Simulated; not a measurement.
# GdLuN2: a trial structure relaxed, part 3 of 4

Where does this trial cell of GdLuN2 go when cell and atoms are let free?

DFT PBE, scalar-relativistic, plane waves, PAW.

### 4 Another rough relaxation

The end of the coarse run is made exact in the group found at a tolerance of 0.06 Å and reduced to its primitive cell.

File input.yaml:

```yaml
crystal:
  lattice:
    - [3.672100744, 0.0, 0.0]
    - [-1.836050372, 3.1801325296, 0.0]
    - [0.0, 0.0, 6.4896312156]
  atoms:
    - { symbol: Gd, position: [0.0, 0.0, 0.5], spin: 7.51 }
    - { symbol: Lu, position: [0.6666666667, 0.3333333333, 0.0] }
    - { symbol: "N", position: [0.6666666667, 0.3333333333, 0.6830036289] }
    - { symbol: "N", position: [0.6666666667, 0.3333333333, 0.3169963711] }
basis:
  ecutwfc: 420
kpoints:
  mp_grid: { grid: [6, 6, 4] }
hamiltonian:
  xc: pbe
scf:
  occupations: { method: gaussian, width: 0.1 }
  lower_state_search: "off"
output:
  forces: true
  stress: true
  eigenvalues: true
  populations: true
magnetization:
  spin_polarized: true
relax:
  adjacent_minimum: "off"
  f_tol: 0.04
  max_steps: 70
  cell: { stress_tol: 0.4 }
```

Command:

```sh
dft run input.yaml --threads 1 --pin off --max-ram 2560MiB --backend cpu --events-out ev --progress --plain --runs-dir out
```

The program printed:

```text
[... 267 lines left out ...]
SCF 13 converged in 7 iterations: F = -24836.049002 eV  dr2 = 6.34e-10
relax step  13: F+E_penalty+E_count = -24836.04900210 eV  Δ(F+E_penalty+E_count) = -8.782e-4 eV  max|allowed force component| = 8.346e-3 eV/Å  Δτ_max = 0.0000 Å  P = +0.026 GPa  Ω = 78.011 Å³  stress off target by 4.46e-2 GPa  SCF on the basis re-selected at this cell (its energy is not comparable with the rows above)  (7 SCF iters)
basis re-selected at this cell: Δ(F+E_penalty+E_count) = -8.782e-4 eV, ΔP = +0.002 GPa vs the last step (what re-selecting the basis moved, of the pressure what is left beyond the Pulay correction that the steps carried, after the strain that the cell walked since its last selection, with what the two solves' SCF thresholds leave and, on support functions, any second-order correction that the steps lacked; it is no measure of the basis error at this ecutwfc). This SCF's stress stands 4.46e-2 GPa from its target on what of the cell is left free (relax.cell.stress_tol is 4.00e-1 GPa) and its largest allowed force component is 8.35e-3 eV/Å (relax.f_tol is 4.00e-2 eV/Å): within both
SCF converged after 7 iterations
Magnetization: 6.9615 μB (29.9808 up, 23.0192 down)
Absolute magnetization: 7.1238 μB (∫|ρ↑−ρ↓|, with the PAW one-centre terms)
Spin contamination: 0.0703 ħ² per cell (⟨S²⟩ above its minimum at these occupations)
Per-site moments (μB) at R_I (Å): [(6.79565461706675, 0.9899473231724814), (0.0003356878709555233, 0.8852666291571609), (-0.016192449795932935, 0.588235500058231), (-0.016192449795933133, 0.588235500058231)]
Free energy (F): -24836.049002 eV
Harris-Foulkes:  -24836.049002 eV  (|F-HF|=4.44e-10)
Internal energy: -24836.041160 eV  (E = F + TS)
E sigma→0 (E₀):  -24836.045081 eV
Entropy (-TS):   -0.007842 eV (-1.960 meV/atom)
Fermi energy:    12.019828 eV
--- Per-component energies (eV) ---
  E_band       = -60.066831
  E_kinetic    = 1084.682999
  E_local      = -9920.649980  (includes V_loc(G=0)·N_el)
  E_nonlocal   = 956.829654
  E_hartree    = 4136.449626
  E_xc         = -572.694973
  E_vxc        = -665.359253  (∫ρ·V_xc dr)
  E_paw        = -14077.504811  (= ΣΔE_a)
  E_vpaw       = 211.529781  (= ΣTr[D̂ρ^β])
  E_aug_tail   = 0.000237  (compensation charges beyond the density's cutoff)
  E_ewald      = -6443.153914
  E_smearing   = -0.007842  (= −TS)
  E_closure    = 0.000000  (closes the sum)
  Σ components = -24836.049002   (vs F -24836.049002, Δ=0.00e0)
--- Forces (eV/Å), atoms counted from 1 ---
  atom   1  Gd     0.00000000    -0.00000000     0.00000000
  atom   2  Lu     0.00000000    -0.00000000     0.00000000
  atom   3  N      0.00000000    -0.00000000    -0.00834588
  atom   4  N      0.00000000    -0.00000000     0.00834588
  max |Σ_I F_I| component: 3.03e-16 eV/Å
--- Stress (GPa, compression-positive) ---
        0.044633      -0.000000      -0.000000
       -0.000000       0.044633       0.000000
       -0.000000       0.000000      -0.010882
  P = ⅓ Tr σ = 0.0261 GPa (0.261 kbar)
--- Band table (eV; the first three rows and the last of 42) ---
  k-point 0 ↑: bands = ["-44.2328", "-32.8812", "-15.0358", "-14.9383", "-14.9383", "-10.4235", "-10.4235", "-10.2786", "-7.5514", "1.2349", "4.5225", "5.7568", "5.7568", "6.9416", "6.9783", "7.0357", "7.0357", "7.1382", "7.1687", "7.1687", "7.5693", "7.5693", "7.6587", "7.6753", "7.7605", "7.7605", "7.8293", "9.0301", "10.3725", "10.3725", "13.9758", "14.2443", "14.2443", "15.6261", "16.0799", "16.0799", "16.8747"]
  k-point 1 ↑: bands = ["-44.2328", "-32.8812", "-15.0385", "-14.9380", "-14.9380", "-10.4239", "-10.4239", "-10.2955", "-7.4640", "0.6284", "5.3696", "5.7300", "5.7300", "6.9419", "6.9783", "7.0362", "7.0362", "7.0950", "7.0950", "7.2042", "7.5979", "7.5979", "7.6690", "7.6753", "7.7593", "7.7593", "7.8175", "9.1658", "10.6535", "10.6535", "13.7529", "14.0322", "14.0322", "14.5333", "16.5073", "16.5073", "16.9364"]
  k-point 2 ↑: bands = ["-44.2328", "-32.8812", "-15.0412", "-14.9378", "-14.9378", "-10.4244", "-10.4244", "-10.3118", "-7.3739", "0.1654", "5.7027", "5.7027", "6.0542", "6.9422", "6.9783", "7.0361", "7.0361", "7.0368", "7.0368", "7.4055", "7.6174", "7.6174", "7.6752", "7.7035", "7.7582", "7.7582", "7.7734", "9.2025", "10.9546", "10.9546", "13.4050", "13.9258", "13.9258", "14.3751", "16.0150", "16.0150", "16.5213"]
  k-point 20 ↓: bands = ["-44.2299", "-29.8182", "-15.0327", "-15.0042", "-15.0025", "-9.9150", "-8.5320", "-8.0295", "-5.2417", "-0.1575", "5.7850", "6.2308", "6.9475", "6.9684", "7.0125", "7.0247", "7.0412", "7.0527", "7.0865", "7.7298", "9.2355", "11.0676", "12.5004", "12.6368", "12.7216", "12.7387", "12.7699", "12.9407", "13.0157", "13.0425", "13.3374", "13.5593", "13.8189", "14.6233", "15.5479", "16.3907", "18.2220"]
--- Relaxed structure (11 steps of the walk, 10 accepted, 2 SCFs on fresh bases) ---
  F+E_penalty+E_count = -24836.04900210 eV   max|allowed force component| = 8.346e-3 eV/Å   (the final SCF, on the basis selected at the relaxed cell)
  cell:  # Å, volume = 78.0109 Å³
    - [3.9690048753688445, -8.913067445654276e-34, 0.0]
    - [-1.9845024376844222, 3.437259049813709, 0.0]
    - [0.0, 0.0, 5.718227293024371]
  atoms:
    - { symbol: Gd, position: [-3.469446951953614e-17, -6.919129756372483e-33, 0.5] }
    - { symbol: Lu, position: [0.6666666666666666, 0.3333333333333333, -2.338935743884747e-19] }
    - { symbol: N, position: [0.6666666666666666, 0.3333333333333333, 0.6246912182405043] }
    - { symbol: N, position: [0.6666666666666666, 0.3333333333333333, 0.3753087817594956] }
--- Löwdin populations: 4 sites ---
  site symbol       q [e]    m [muB]
     0     Gd     17.3819     7.0158
     1     Lu     24.6350    -0.0169
     2      N      5.4179    -0.0174
     3      N      5.4179    -0.0174
  spilling = 0.002780 (of n_electrons = 53.000000)
```

It took 3.9 min on 1 thread of Arm Neoverse V2, shared host; peak memory 0.4 GiB.

Per atom:

| atom | moment in the atom's sphere (μB) | Löwdin electrons |
| --- | --- | --- |
| Gd1 | 6.80 | 17.38 |
| Lu2 | 0.00 | 24.63 |
| N3 | -0.02 | 5.42 |
| N4 | -0.02 | 5.42 |

(Continued in part 4 of 4.)
